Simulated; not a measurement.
# AsH2 (quartet): trial inputs and their diagnosis

3 inputs are run for AsH2 (quartet) as typed; the log has to tell whether the result can be used and what must change.

Program: an electronic-structure code, Gaussian basis. Level of theory: the settings change from run to run. These are calculated values, not measurements.

22 further runs of the same task are left out: 7 that didn't finish, 15 set aside as unsound or not needed.

**1. What is computed**

The geometry is a PBE0/def2-TZVP stationary point (not a proven minimum) of the parent state, kept for this charge and spin. No spin-orbit coupling is included. The filled d shell of As may be among the frozen orbitals whatever the setting's name suggests; the logs give the count.

3 atoms, charge 0, spin multiplicity 4.

Atoms are counted from 1 here; the program's logs count them from 0.

Bond lengths: As1–H2 1.526 Å, As1–H3 1.526 Å. Angles: H2–As1–H3 90.7°.

As a file:

```xyz
3
AsH2
As    0.0000   -0.0281    0.0000
H     0.0000    1.0445   -1.0859
H     0.0000    1.0445    1.0859
```

**2. Attempt 1**

in.yaml reads:

```yaml
crystal:
  periodic: [false, false, false]
  atoms:
    - {symbol: As, position_ang: [0.000000, -0.028104, 0.000000]}
    - {symbol: H, position_ang: [0.000000, 1.044500, -1.085896]}
    - {symbol: H, position_ang: [0.000000, 1.044492, 1.085904]}
basis:
  gaussian: {orbitals: STO-3G}
magnetization: {spin_polarized: false, initial_magnetization: 3}
correlation: {method: sc_nevpt2, electrons: all, active_space: {window: {electrons: 5, orbitals: 4}}}
output: {forces: true}
```

Run with:

```console
dft run in.yaml --threads 1 --pin off --events-out ev --progress --plain --max-ram 2393MiB
```

The log of the run:

```text
Functional definition: HF
  name "HF"
  cite "Fock, Z. Phys. 61, 126 (1930) doi:10.1007/BF01340294"
  parent pbe
  exchange = exact_x
  correlation = 0
200 factors; integrals over basis functions are off by at most 7.0e-6 eV
mean field evaluation 1: about -60139.5766 eV, gradient 2.5e0 eV
mean field evaluation 2: about -60139.6062 eV, gradient 2.5e0 eV
mean field evaluation 4: about -60139.7044 eV, gradient 5.8e-2 eV
mean field evaluation 8: about -60139.7045 eV, gradient 5.7e-7 eV
mean field evaluation 16: about -60139.7045 eV, gradient 4.5e-2 eV
mean field evaluation 32: about -60139.7045 eV, gradient 1.5e-2 eV
mean field -60139.70478236 eV, -2210.0933865958 hartree, gradient 1.4e-6 eV, S^2 3.750000; 4 other end points of the search recorded, 0 dependent functions left out
reference -60139.70445964 eV, -2210.0933747358 hartree; 19, 16 occupied and 1, 4 virtual orbitals, 200 factors
state -60139.70478236 eV, -2210.0933865958 hartree
state -60139.70478236 eV, -2210.0933865958 hartree; corrected -60140.24520181 eV, -2210.1132466442 hartree
WARN: 1 active orbitals are nearly empty or full. The corrections depend on them more than the energy does, and are more stable in an active space without them
the calculation of the forces begins
Error: an active orbital is full or empty, and SC-NEVPT2 has no forces then: leave it out of the active space
```

Wall time 0.63 s (1 thread of Intel Xeon Platinum 8259CL at 2.50GHz, shared host).

**Diagnosis.** The run stopped with an error. It says: «an active orbital is full or empty, and SC-NEVPT2 has no forces then: leave it out of the active space». Cure: drop the forces, or choose an active space whose orbitals are all partly filled.

**3. Attempt 2**

in.yaml reads:

```yaml
crystal:
  periodic: [false, false, false]
  atoms:
    - {symbol: As, position_ang: [0.000000, -0.028104, 0.000000]}
    - {symbol: H, position_ang: [0.000000, 1.044500, -1.085896]}
    - {symbol: H, position_ang: [0.000000, 1.044492, 1.085904]}
basis:
  gaussian: {orbitals: cc-pVDZ}
magnetization: {spin_polarized: false, initial_magnetization: 3}
hamiltonian: {xc: pbe0}
correlation: {method: sc_nevpt2, electrons: valence, active_space: {window: {electrons: 5, orbitals: 5}}}
accuracy: high
```

Launched as before.

The log of the run:

```text
Error: invalid value for `correlation.active_space`: it starts from restricted Hartree–Fock orbitals; set hamiltonian.xc: hf without magnetization.spin_polarized
```

It took 0.03 s on 1 thread of Intel Xeon Platinum 8259CL at 2.50GHz, shared host.

**Diagnosis.** The run was refused. An active space is asked on a functional's orbitals. To mend it, start from Hartree-Fock.

**4. Attempt 3**

in.yaml reads:

```yaml
crystal:
  periodic: [false, false, false]
  atoms:
    - {symbol: As, position_ang: [0.300000, 1.094500, -0.785896]}
    - {symbol: H, position_ang: [0.000000, 1.044500, -1.085896]}
    - {symbol: H, position_ang: [0.000000, 1.044492, 1.085904]}
basis:
  gaussian: {orbitals: 6-31G}
magnetization: {spin_polarized: true, initial_magnetization: 3}
correlation: {method: ccsd, electrons: all, diis_vectors: 1}
```

Launched as before.

The log of the run:

```text
Functional definition: HF
  name "HF"
  cite "Fock, Z. Phys. 61, 126 (1930) doi:10.1007/BF01340294"
  parent pbe
  exchange = exact_x
  correlation = 0
315 factors; integrals over basis functions are off by at most 4.5e-4 eV
mean field evaluation 1: about -60687.2022 eV, gradient 9.7e0 eV
mean field evaluation 2: about -60687.2135 eV, gradient 9.7e0 eV
mean field evaluation 4: about -60688.1344 eV, gradient 1.3e0 eV
mean field evaluation 8: about -60688.1872 eV, gradient 2.0e-1 eV
mean field evaluation 16: about -60688.1206 eV, gradient 1.3e0 eV
mean field evaluation 32: about -60686.4355 eV, gradient 2.9e-4 eV
mean field evaluation 64: about -60686.1362 eV, gradient 4.7e-3 eV
mean field -60688.19176916 eV, -2230.2499115829 hartree, gradient 2.2e-6 eV, S^2 3.755150; 2 other end points of the search recorded, 0 dependent functions left out
determinant -60688.19176916 eV, -2230.2499115829 hartree, with singles and doubles -60694.21360716 eV, -2230.4712100476 hartree
determinant -60686.43545178 eV, -2230.1853681096 hartree, with singles and doubles -60692.35280619 eV, -2230.4028268731 hartree
determinant -60686.13622078 eV, -2230.1743715730 hartree, with singles and doubles -60692.00352459 eV, -2230.3899910110 hartree
reference -60688.19176916 eV, -2230.2499115829 hartree; 19, 16 occupied and 14, 17 virtual orbitals, 315 factors
second order -6.37007734 eV of doubles, -0.00000000 eV of singles
cycle   1  -6.02106156 eV  change    7.8e-4 eV  update   5.1e-4
cycle   2  -6.02146718 eV  change   -4.1e-4 eV  update   3.2e-4
cycle   3  -6.02123421 eV  change    2.3e-4 eV  update   1.2e-4
cycle   4  -6.02131431 eV  change   -8.0e-5 eV  update   6.7e-5
cycle   5  -6.02132479 eV  change   -1.0e-5 eV  update   3.3e-5
Total energy: -60694.21309395 eV, -2230.4711911873 hartree
```

It took 2.5 s on 1 thread of Intel Xeon Platinum 8259CL at 2.50GHz, shared host.

What is wrong: The run converged, which proves nothing about the input. One atom lies on top of another. The shortest distance is 0.43 Å, against 1.53 Å in the geometry of step 1. Its energy belongs to another geometry. Cure: restore its position.

**5. Summary**

| attempt | level | ended | cause | time |
| --- | --- | --- | --- | --- |
| 1 | NEVPT2(5,4)/STO-3G | stopped by an error | an active orbital is full or empty, and SC-NEVPT2 has no forces then: leave it out of the active space | 0.63 s |
| 2 | NEVPT2(5,5)/cc-pVDZ | refused | an active space is asked on a functional's orbitals | 0.03 s |
| 3 | CCSD on UHF/6-31G | converged | one atom lies on top of another | 2.5 s |

1 stopped by an error, 1 refused, 1 converged. The input that converges on a wrong geometry or spin is the dangerous one: no error points at it, so geometry and ⟨S²⟩ have to be checked.
